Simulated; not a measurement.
# C₂H₁₁FN₂OSiZr: one molecule under many settings

Aim: run C₂H₁₁FN₂OSiZr under a spread of inputs, and see what each costs and gives.

Method: the settings change from run to run; program: unnamed code, Gaussian basis.

## (1) The relaxed structure

The geometry comes from an earlier relaxation with PBE0-D4 in a triple-zeta def2 set; it is a stationary point, not always the lowest conformer. Zr takes a core potential in def2 sets; no spin-orbit term is included.

SMILES `C[N](C)[Zr]([NH2])([F])[O][SiH3]`, 19 atoms, charge 0, spin multiplicity 1.

Atoms are counted from 1 here; the program's logs count them from 0.

Bond lengths: C1–N2 1.439 Å, C1–H9 1.100 Å, C1–H10 1.091 Å, C1–H11 1.100 Å, N2–C3 1.445 Å, N2–Zr4 2.022 Å, C3–H12 1.099 Å, C3–H13 1.099 Å, C3–H14 1.099 Å, Zr4–N5 2.033 Å, Zr4–F6 1.928 Å, Zr4–O7 1.957 Å, N5–H15 1.011 Å, N5–H16 1.012 Å, O7–Si8 1.630 Å, Si8–H17 1.489 Å, Si8–H18 1.487 Å, Si8–H19 1.488 Å. Angles: N2–C1–H9 111.5°, N2–C1–H10 110.4°, N2–C1–H11 111.6°, H9–C1–H10 108.1°, H9–C1–H11 107.2°, H10–C1–H11 108.0°, C1–N2–C3 113.1°, C1–N2–Zr4 133.4°, C3–N2–Zr4 113.5°, N2–C3–H12 111.9°, N2–C3–H13 111.9°, N2–C3–H14 111.3°, H12–C3–H13 108.0°, H12–C3–H14 106.7°, H13–C3–H14 106.8°, N2–Zr4–N5 107.5°, N2–Zr4–F6 107.2°, N2–Zr4–O7 107.3° and more.

## (2) PBE/x2c-TZVPPall

Set apart from the defaults: D4 dispersion.

in.yaml

```yaml
crystal:
  periodic: [false, false, false]
  atoms:
    - {symbol: C, position_ang: [1.493898, 0.277654, 1.936809]}
    - {symbol: N, position_ang: [0.977900, 0.486193, 0.609852]}
    - {symbol: C, position_ang: [1.984269, 0.347094, -0.417597]}
    - {symbol: Zr, position_ang: [-0.862378, 0.905959, -0.114181]}
    - {symbol: N, position_ang: [-2.118604, 1.079281, 1.475185]}
    - {symbol: F, position_ang: [-0.722987, 2.552641, -1.107504]}
    - {symbol: O, position_ang: [-1.395190, -0.591739, -1.255952]}
    - {symbol: Si, position_ang: [-1.477904, -1.919952, -2.197929]}
    - {symbol: H, position_ang: [2.289936, 0.997513, 2.177441]}
    - {symbol: H, position_ang: [0.699099, 0.392861, 2.675499]}
    - {symbol: H, position_ang: [1.921472, -0.729466, 2.050469]}
    - {symbol: H, position_ang: [2.798248, 1.075147, -0.294171]}
    - {symbol: H, position_ang: [2.426793, -0.659162, -0.424692]}
    - {symbol: H, position_ang: [1.559859, 0.514799, -1.417262]}
    - {symbol: H, position_ang: [-2.715635, 0.348793, 1.839602]}
    - {symbol: H, position_ang: [-2.349049, 1.943172, 1.948766]}
    - {symbol: H, position_ang: [-0.201985, -2.105751, -2.942569]}
    - {symbol: H, position_ang: [-2.587739, -1.787108, -3.178627]}
    - {symbol: H, position_ang: [-1.720001, -3.127918, -1.363138]}
basis:
  gaussian: {orbitals: x2c-TZVPPall}
hamiltonian: {xc: {name: PBE}, dispersion: d4}
output: {forces: true}
```

Launch:

```bash
dft run in.yaml --threads 4 --pin off --events-out ev --progress --plain --max-ram 41984MiB --backend cuda --devices 0, --max-vram 37GiB
```

Log, shortened:

```text
Functional definition: PBE
  name "PBE"
  cite "Perdew, Burke & Ernzerhof, Phys. Rev. Lett. 77, 3865 (1996) doi:10.1103/PhysRevLett.77.3865"
  parent pbe
[...]
2467 factors; their error is unknown
[...]
mean field -115801.85551741 eV, -4255.6396969479 hartree, gradient 5.0e-5 eV, S^2 0.000000; 0 other end points of the search recorded, 0 dependent functions left out
[...]
reference -115801.85560351 eV, -4255.6397001120 hartree; 54, 54 occupied and 407, 407 virtual orbitals, 2467 factors
Total energy: -115802.33408174 eV, -4255.6572838627 hartree
Relativity: scalar
Atom 0 at     1.493898     0.277654     1.936809 Å, force     0.002375    -0.007017     0.085889 eV/Å
Atom 1 at     0.977900     0.486193     0.609852 Å, force    -0.058916     0.013673     0.050091 eV/Å
Atom 2 at     1.984269     0.347094    -0.417597 Å, force     0.024907     0.000747    -0.089492 eV/Å
Atom 3 at    -0.862378     0.905959    -0.114181 Å, force    -0.086691     0.032900    -0.017431 eV/Å
Atom 4 at    -2.118604     1.079281     1.475185 Å, force     0.143575    -0.032662    -0.074851 eV/Å
Atom 5 at    -0.722987     2.552641    -1.107504 Å, force     0.035909     0.274372    -0.161453 eV/Å
Atom 6 at    -1.395190    -0.591739    -1.255952 Å, force    -0.065163     0.169267     0.121860 eV/Å
Atom 7 at    -1.477904    -1.919952    -2.197929 Å, force    -0.009602    -0.270750    -0.195718 eV/Å
Atom 8 at     2.289936     0.997513     2.177441 Å, force     0.177499     0.144679     0.063523 eV/Å
Atom 9 at     0.699099     0.392861     2.675499 Å, force    -0.156177     0.022878     0.151317 eV/Å
Atom 10 at     1.921472    -0.729466     2.050469 Å, force     0.101277    -0.211909     0.037390 eV/Å
Atom 11 at     2.798248     1.075147    -0.294171 Å, force     0.184916     0.151317     0.022027 eV/Å
Atom 12 at     2.426793    -0.659162    -0.424692 Å, force     0.105127    -0.213964    -0.007287 eV/Å
Atom 13 at     1.559859     0.514799    -1.417262 Å, force    -0.079038     0.029008    -0.186245 eV/Å
Atom 14 at    -2.715635     0.348793     1.839602 Å, force    -0.216078    -0.241257     0.139011 eV/Å
Atom 15 at    -2.349049     1.943172     1.948766 Å, force    -0.095149     0.290228     0.168681 eV/Å
Atom 16 at    -0.201985    -2.105751    -2.942569 Å, force     0.130283    -0.028303    -0.082945 eV/Å
Atom 17 at    -2.587739    -1.787108    -3.178627 Å, force    -0.113431     0.007784    -0.104724 eV/Å
Atom 18 at    -1.720001    -3.127918    -1.363138 Å, force    -0.025622    -0.130991     0.080356 eV/Å
Dipole moment:     0.054899    -0.150675     0.441815 e Å
```

Run time: 3.5 s. Hardware: 1 × H100 (card shared with other runs) with 4 threads, shared host.

Largest force 0.352 eV/Å, dipole 2.26 D.

## (3) B2PLYP/def2-TZVP

This run has the search for lower states set to light.

Edit in.yaml of step 2 so:

```diff
@@ -23,4 +23,5 @@
 basis:
-  gaussian: {orbitals: x2c-TZVPPall}
-hamiltonian: {xc: {name: PBE}, dispersion: d4}
+  gaussian: {orbitals: def2-TZVP}
+hamiltonian: {xc: {name: B2PLYP}}
+scf: {lower_state_search: light}
 output: {forces: true}
```

Launch:

```bash
dft run in.yaml --threads 4 --pin off --events-out ev --progress --plain --max-ram 41984MiB --backend cpu
```

Log, shortened:

```text
Functional definition: B2PLYP
  name "B2PLYP"
  cite "Grimme, J. Chem. Phys. 124, 034108 (2006) doi:10.1063/1.2148954"
  cite "Becke, Phys. Rev. A 38, 3098 (1988) doi:10.1103/PhysRevA.38.3098"
  cite "Lee, Yang & Parr, Phys. Rev. B 37, 785 (1988) doi:10.1103/PhysRevB.37.785"
[...]
2328 factors; integrals over basis functions are off by at most 1.2e-3 eV
[...]
mean field -19138.75232330 eV, -703.3361751692 hartree, gradient 5.1e-6 eV, S^2 0.000000; 0 other end points of the search recorded, 0 dependent functions left out
11 core orbitals not correlated: weight in the atoms' cores, before any rotation towards them, 1.000 or more for the frozen orbitals, at most 0.000 for the correlated occupied ones
reference -19138.75258831 eV, -703.3361849080 hartree; 29, 29 occupied and 289, 289 virtual orbitals, 2328 factors
second order -55.69254999 eV of doubles, -0.00000000 eV of singles
[...]
Atom 9 at     0.699099     0.392861     2.675499 Å, force     0.059024    -0.009246    -0.044409 eV/Å
Atom 10 at     1.921472    -0.729466     2.050469 Å, force    -0.020592     0.056458    -0.008445 eV/Å
Atom 11 at     2.798248     1.075147    -0.294171 Å, force    -0.043128    -0.043560     0.000308 eV/Å
Atom 12 at     2.426793    -0.659162    -0.424692 Å, force    -0.020328     0.057384     0.008127 eV/Å
Atom 13 at     1.559859     0.514799    -1.417262 Å, force     0.029155    -0.008646     0.064062 eV/Å
Atom 14 at    -2.715635     0.348793     1.839602 Å, force    -0.037234    -0.032531     0.027785 eV/Å
Atom 15 at    -2.349049     1.943172     1.948766 Å, force    -0.017565     0.041713     0.032557 eV/Å
Atom 16 at    -0.201985    -2.105751    -2.942569 Å, force    -0.119711     0.015127     0.068192 eV/Å
Atom 17 at    -2.587739    -1.787108    -3.178627 Å, force     0.105833    -0.016569     0.090173 eV/Å
Atom 18 at    -1.720001    -3.127918    -1.363138 Å, force     0.022850     0.109974    -0.079454 eV/Å
Dipole moment:     0.046919    -0.169719     0.448628 e Å
```

It took 40 s on 4 threads, shared host; peak memory 1.6 GiB.

Largest force 0.405 eV/Å, dipole 2.31 D.

## (4) revPBE/def2-mTZVP

Edit in.yaml of step 3 so:

```diff
@@ -23,5 +23,3 @@
 basis:
-  gaussian: {orbitals: def2-TZVP}
-hamiltonian: {xc: {name: B2PLYP}}
-scf: {lower_state_search: light}
-output: {forces: true}
+  gaussian: {orbitals: def2-mTZVP}
+hamiltonian: {xc: {name: revPBE}}
```

Launched as before.

Log:

```text
Functional definition: revPBE
  name "revPBE"
  cite "Zhang & Yang, Phys. Rev. Lett. 80, 890 (1998) doi:10.1103/PhysRevLett.80.890"
  cite "Perdew, Burke & Ernzerhof, Phys. Rev. Lett. 77, 3865 (1996) doi:10.1103/PhysRevLett.77.3865"
  parameter kappa = 1.245
  parameter beta = 0.06672455060314922
  exchange = pbe_x(kappa = kappa, mu = beta*pi^2/3)
  correlation = pbe_c(beta = beta)
1958 factors; their error is unknown
mean field evaluation 1: about -19129.0131 eV, gradient 1.3e2 eV
mean field evaluation 2: about -18900.8990 eV, gradient 3.3e2 eV
mean field evaluation 4: about -19158.8146 eV, gradient 3.7e1 eV
mean field evaluation 8: about -19161.7407 eV, gradient 4.3e-1 eV
mean field evaluation 16: about -19161.6698 eV, gradient 7.6e-3 eV
mean field -19161.66984975 eV, -704.1783787319 hartree, gradient 5.8e-5 eV, S^2 0.000000; 0 other end points of the search recorded, 0 dependent functions left out
reference -19161.66995714 eV, -704.1783826784 hartree; 40, 40 occupied and 167, 167 virtual orbitals, 1958 factors
Total energy: -19161.66995714 eV, -704.1783826784 hartree
```

It took 2.6 s on 4 threads, shared host.

## (5) PBE0/def2-TZVPD

Set apart from the defaults: D4 dispersion.

Edit in.yaml of step 4 so:

```diff
@@ -23,3 +23,4 @@
 basis:
-  gaussian: {orbitals: def2-mTZVP}
-hamiltonian: {xc: {name: revPBE}}
+  gaussian: {orbitals: def2-TZVPD}
+hamiltonian: {xc: {name: PBE0}, dispersion: d4}
+output: {forces: true}
```

Launch:

```bash
dft run in.yaml --threads 4 --pin off --events-out ev --progress --plain --max-ram 41984MiB --backend cuda --devices 0, --max-vram 37GiB
```

Log, shortened:

```text
Functional definition: PBE0
  name "PBE0"
  cite "Adamo & Barone, J. Chem. Phys. 110, 6158 (1999) doi:10.1063/1.478522"
  cite "Perdew, Burke & Ernzerhof, Phys. Rev. Lett. 77, 3865 (1996) doi:10.1103/PhysRevLett.77.3865"
  parent pbe
[...]
2343 factors; their error is unknown
[...]
mean field -19152.30591421 eV, -703.8342604480 hartree, gradient 2.8e-5 eV, S^2 0.000000; 0 other end points of the search recorded, 0 dependent functions left out
[...]
reference -19152.30597321 eV, -703.8342626162 hartree; 40, 40 occupied and 370, 370 virtual orbitals, 2343 factors
Total energy: -19152.72117155 eV, -703.8495208738 hartree
Atom 0 at     1.493898     0.277654     1.936809 Å, force    -0.000225     0.000589    -0.002609 eV/Å
Atom 1 at     0.977900     0.486193     0.609852 Å, force     0.018774    -0.005542     0.004382 eV/Å
[...]
Atom 9 at     0.699099     0.392861     2.675499 Å, force     0.001403    -0.000486     0.004321 eV/Å
Atom 10 at     1.921472    -0.729466     2.050469 Å, force    -0.000181    -0.001194     0.001531 eV/Å
Atom 11 at     2.798248     1.075147    -0.294171 Å, force     0.001475     0.000714    -0.001407 eV/Å
Atom 12 at     2.426793    -0.659162    -0.424692 Å, force     0.001054    -0.001768    -0.000747 eV/Å
Atom 13 at     1.559859     0.514799    -1.417262 Å, force    -0.000115     0.001072    -0.001809 eV/Å
Atom 14 at    -2.715635     0.348793     1.839602 Å, force    -0.011699    -0.004215     0.011417 eV/Å
Atom 15 at    -2.349049     1.943172     1.948766 Å, force    -0.007204     0.005641     0.010682 eV/Å
Atom 16 at    -0.201985    -2.105751    -2.942569 Å, force     0.002151     0.000629     0.000240 eV/Å
Atom 17 at    -2.587739    -1.787108    -3.178627 Å, force    -0.001149     0.002604    -0.000319 eV/Å
Atom 18 at    -1.720001    -3.127918    -1.363138 Å, force     0.000098    -0.000897     0.003356 eV/Å
Dipole moment:     0.050015    -0.164798     0.437830 e Å
```

Run time: 2.8 s. Hardware: 1 × H100 (card shared with other runs) with 4 threads, shared host.

Largest force 0.052 eV/Å, dipole 2.26 D.

## (6) wB97M-V/def2-SVPD

Options: charge +1, multiplicity 2, high accuracy.

Edit in.yaml of step 5 so:

```diff
@@ -23,4 +23,7 @@
 basis:
-  gaussian: {orbitals: def2-TZVPD}
-hamiltonian: {xc: {name: PBE0}, dispersion: d4}
+  gaussian: {orbitals: def2-SVPD}
+total_charge: 1
+magnetization: {spin_polarized: true, initial_magnetization: 1}
+hamiltonian: {xc: {name: wB97M-V}}
+accuracy: high
 output: {forces: true}
```

Launch:

```bash
dft run in.yaml --threads 4 --pin off --events-out ev --progress --plain --max-ram 41984MiB --backend cpu
```

Log:

```text
Functional definition: wB97M-V
  name "wB97M-V"
  cite "Mardirossian & Head-Gordon, J. Chem. Phys. 144, 214110 (2016) doi:10.1063/1.4952647"
  cite "Becke, J. Chem. Phys. 107, 8554 (1997) doi:10.1063/1.475007"
  cite "Vydrov & Van Voorhis, J. Chem. Phys. 133, 244103 (2010) doi:10.1063/1.3521275"
  # Of w^i u^j: cxij and so on, Table III.
  parameter omega = 0.3/bohr
  parameter cx = 0.15
  parameter cx01 = 1.007
  parameter cx10 = 0.259
  parameter css00 = 0.443
  parameter css04 = -1.437
  parameter css10 = -4.535
  parameter css20 = -3.390
  parameter css43 = 4.278
  parameter cos00 = 1.000
  parameter cos10 = 1.358
  parameter cos20 = 2.924
  parameter cos21 = -8.812
  parameter cos60 = -1.390
  parameter cos61 = 9.142
  parameter b = 6.0
  parameter c = 0.01
  gx(w, u) = 1 - cx + cx01*u + cx10*w
  gss(w, u) = css00 + css04*u^4 + css10*w + css20*w^2 + css43*w^4*u^3
  gos(w, u) = cos00 + cos10*w + (cos20 + cos21*u)*w^2 + (cos60 + cos61*u)*w^6
  exchange = spin_sum(e_x_unif_sr(omega)*gx(b97_w, b97_u_x)) + cx*exact_x_sr(omega) + exact_x_lr(omega)
  correlation = spin_sum(e_c_pw_mod_same_spin*gss(b97_w, b97_u_same))
      + integral(e_c_pw_mod_opposite_spin*gos(b97_w_opposite, b97_u_opposite)) + vv10(b, c)
5605 factors; integrals over basis functions are off by at most 4.4e-9 eV
964 factors; integrals over basis functions are off by at most 1.7e-9 eV
mean field evaluation 1: about -19112.2390 eV, gradient 7.6e1 eV
mean field evaluation 2: about -19096.2321 eV, gradient 1.0e2 eV
mean field evaluation 4: about -19137.1907 eV, gradient 5.6e0 eV
mean field evaluation 8: about -19137.6392 eV, gradient 9.7e-1 eV
mean field evaluation 16: about -19137.6788 eV, gradient 9.3e-3 eV
mean field evaluation 32: about -19137.6788 eV, gradient 1.2e-5 eV
mean field -19137.67879103 eV, -703.2967235858 hartree, gradient 8.2e-8 eV, S^2 0.754053; 0 other end points of the search recorded, 0 dependent functions left out
the calculation of the forces begins
reference -19137.67880250 eV, -703.2967240071 hartree; 40, 39 occupied and 232, 233 virtual orbitals, 5605 factors
Total energy: -19137.67880250 eV, -703.2967240071 hartree
Atom 0 at     1.493898     0.277654     1.936809 Å, force    -0.656192     0.119205     0.507496 eV/Å
Atom 1 at     0.977900     0.486193     0.609852 Å, force     4.421863    -1.096084     1.506662 eV/Å
Atom 2 at     1.984269     0.347094    -0.417597 Å, force    -0.335334     0.160020    -0.706194 eV/Å
Atom 3 at    -0.862378     0.905959    -0.114181 Å, force    -5.033518     0.839670    -2.156389 eV/Å
Atom 4 at    -2.118604     1.079281     1.475185 Å, force     0.931423    -0.160277    -0.640865 eV/Å
Atom 5 at    -0.722987     2.552641    -1.107504 Å, force     0.211979    -0.471081     0.455352 eV/Å
Atom 6 at    -1.395190    -0.591739    -1.255952 Å, force     0.855823     2.211550     1.978230 eV/Å
Atom 7 at    -1.477904    -1.919952    -2.197929 Å, force    -0.466689    -2.052204    -1.554608 eV/Å
Atom 8 at     2.289936     0.997513     2.177441 Å, force     0.179492     0.079914    -0.214147 eV/Å
Atom 9 at     0.699099     0.392861     2.675499 Å, force    -0.129016     0.022237     0.049841 eV/Å
Atom 10 at     1.921472    -0.729466     2.050469 Å, force     0.136005    -0.113430    -0.235406 eV/Å
Atom 11 at     2.798248     1.075147    -0.294171 Å, force     0.078121     0.075526     0.257681 eV/Å
Atom 12 at     2.426793    -0.659162    -0.424692 Å, force     0.021668    -0.135955     0.247922 eV/Å
Atom 13 at     1.559859     0.514799    -1.417262 Å, force    -0.086652     0.020469    -0.064975 eV/Å
Atom 14 at    -2.715635     0.348793     1.839602 Å, force    -0.228912    -0.239529     0.090451 eV/Å
Atom 15 at    -2.349049     1.943172     1.948766 Å, force    -0.099964     0.297831     0.124638 eV/Å
Atom 16 at    -0.201985    -2.105751    -2.942569 Å, force     0.048135     0.159749     0.137319 eV/Å
Atom 17 at    -2.587739    -1.787108    -3.178627 Å, force     0.091194     0.115885     0.131660 eV/Å
Atom 18 at    -1.720001    -3.127918    -1.363138 Å, force     0.060576     0.166504     0.085332 eV/Å
Dipole moment:     1.183144    -0.190969     1.075994 e Å
```

It took 3.8 min on 4 threads, shared host; peak memory 5.8 GiB.

Largest force 5.540 eV/Å, ⟨S²⟩ 0.754.

## (7) HSE06/cc-pVTZ-DK

Set apart from the defaults: atoms shaken by 0.15 Å, D4 dispersion, the search for lower states set to off.

in.yaml

```yaml
crystal:
  periodic: [false, false, false]
  atoms:
    - {symbol: C, position_ang: [1.518239, 0.231715, 1.908724]}
    - {symbol: N, position_ang: [0.985681, 0.671407, 0.481302]}
    - {symbol: C, position_ang: [2.044442, 0.484854, -0.505930]}
    - {symbol: Zr, position_ang: [-0.903715, 1.008675, -0.268190]}
    - {symbol: N, position_ang: [-1.979496, 1.233096, 1.465362]}
    - {symbol: F, position_ang: [-0.863294, 2.670797, -0.802248]}
    - {symbol: O, position_ang: [-1.449604, -0.638275, -1.221158]}
    - {symbol: Si, position_ang: [-1.296194, -1.841050, -2.298618]}
    - {symbol: H, position_ang: [2.184416, 1.165146, 2.327995]}
    - {symbol: H, position_ang: [0.571199, 0.279742, 2.662077]}
    - {symbol: H, position_ang: [1.767036, -0.539573, 1.858703]}
    - {symbol: H, position_ang: [2.667297, 1.070725, 0.010736]}
    - {symbol: H, position_ang: [2.524828, -0.858985, -0.313870]}
    - {symbol: H, position_ang: [1.407842, 0.492671, -1.229254]}
    - {symbol: H, position_ang: [-2.641643, 0.527254, 1.879368]}
    - {symbol: H, position_ang: [-2.548376, 1.976347, 1.843141]}
    - {symbol: H, position_ang: [-0.249789, -2.162143, -3.078719]}
    - {symbol: H, position_ang: [-2.636006, -1.908163, -3.080831]}
    - {symbol: H, position_ang: [-1.726769, -2.915060, -1.686452]}
basis:
  gaussian: {orbitals: cc-pVTZ-DK}
hamiltonian: {xc: {name: HSE06}, dispersion: d4}
scf: {lower_state_search: off}
```

Launch:

```bash
dft run in.yaml --threads 4 --pin off --events-out ev --progress --plain --max-ram 41984MiB --backend cuda --devices 0, --max-vram 37GiB
```

Log, shortened:

```text
Functional definition: HSE06
  name "HSE06"
  cite "Heyd, Scuseria & Ernzerhof, J. Chem. Phys. 118, 8207 (2003) doi:10.1063/1.1564060"
  cite "Krukau, Vydrov, Izmaylov & Scuseria, J. Chem. Phys. 125, 224106 (2006) doi:10.1063/1.2404663"
  cite "Heyd & Scuseria, J. Chem. Phys. 120, 7274 (2004) doi:10.1063/1.1668634"
  cite "Ernzerhof & Perdew, J. Chem. Phys. 109, 3313 (1998) doi:10.1063/1.476928"
  cite "Perdew, Burke & Ernzerhof, Phys. Rev. Lett. 77, 3865 (1996) doi:10.1103/PhysRevLett.77.3865"
  parent pbe
[...]
  # The whole range is PBE's own exchange, as in plane waves. The composition of these papers is wPBEh.
[...]
2642 factors; their error is unknown
184 factors; integrals over basis functions are off by at most 4.8e-7 eV
[...]
mean field -115793.59429392 eV, -4255.3361025844 hartree, gradient 3.4e-6 eV, S^2 0.000000; 0 other end points of the search recorded, 0 dependent functions left out
reference -115793.59437968 eV, -4255.3361057359 hartree; 54, 54 occupied and 391, 391 virtual orbitals, 2642 factors
Total energy: -115793.99600949 eV, -4255.3508653594 hartree
Relativity: scalar
Checks for a lower state left out: stability, starts, cluster_reference, orbital_swaps, neighbouring_geometries, increment
```

It took 3 s on 1 × H100 (card shared with other runs) with 4 threads, shared host.

## (8) B97/def2-SVPD

This run has charge -1, multiplicity 2.

in.yaml

```yaml
crystal:
  periodic: [false, false, false]
  atoms:
    - {symbol: C, position_ang: [1.493898, 0.277654, 1.936809]}
    - {symbol: N, position_ang: [0.977900, 0.486193, 0.609852]}
    - {symbol: C, position_ang: [1.984269, 0.347094, -0.417597]}
    - {symbol: Zr, position_ang: [-0.862378, 0.905959, -0.114181]}
    - {symbol: N, position_ang: [-2.118604, 1.079281, 1.475185]}
    - {symbol: F, position_ang: [-0.722987, 2.552641, -1.107504]}
    - {symbol: O, position_ang: [-1.395190, -0.591739, -1.255952]}
    - {symbol: Si, position_ang: [-1.477904, -1.919952, -2.197929]}
    - {symbol: H, position_ang: [2.289936, 0.997513, 2.177441]}
    - {symbol: H, position_ang: [0.699099, 0.392861, 2.675499]}
    - {symbol: H, position_ang: [1.921472, -0.729466, 2.050469]}
    - {symbol: H, position_ang: [2.798248, 1.075147, -0.294171]}
    - {symbol: H, position_ang: [2.426793, -0.659162, -0.424692]}
    - {symbol: H, position_ang: [1.559859, 0.514799, -1.417262]}
    - {symbol: H, position_ang: [-2.715635, 0.348793, 1.839602]}
    - {symbol: H, position_ang: [-2.349049, 1.943172, 1.948766]}
    - {symbol: H, position_ang: [-0.201985, -2.105751, -2.942569]}
    - {symbol: H, position_ang: [-2.587739, -1.787108, -3.178627]}
    - {symbol: H, position_ang: [-1.720001, -3.127918, -1.363138]}
basis:
  gaussian: {orbitals: def2-SVPD}
total_charge: -1
magnetization: {spin_polarized: true, initial_magnetization: 1}
hamiltonian: {xc: {name: B97}}
```

Launch:

```bash
dft run in.yaml --threads 4 --pin off --events-out ev --progress --plain --max-ram 41984MiB --backend cpu
```

Log, shortened:

```text
Functional definition: B97
  name "B97"
  cite "Becke, J. Chem. Phys. 107, 8554 (1997) doi:10.1063/1.475007"
[...]
      + integral(e_c_pw_opposite_spin*poly(b97_u_opposite, cos0, cos1, cos2))
2321 factors; their error is unknown
[...]
mean field -19147.59999771 eV, -703.6613212065 hartree, gradient 1.5e-5 eV, S^2 0.750531; 10 other end points of the search recorded, 0 dependent functions left out
reference -19147.60007972 eV, -703.6613242201 hartree; 41, 40 occupied and 231, 232 virtual orbitals, 2321 factors
Total energy: -19147.60007972 eV, -703.6613242201 hartree
```

It took 57 s on 4 threads, shared host; peak memory 2.1 GiB.

⟨S²⟩ 0.751.

[end of part 1 of 2]

Hardware for the timed runs behind this: 4 threads (processor not recorded), plus one NVIDIA H100 GPU for 3 of the runs. Some GPUs were shared, and the program was a development build.
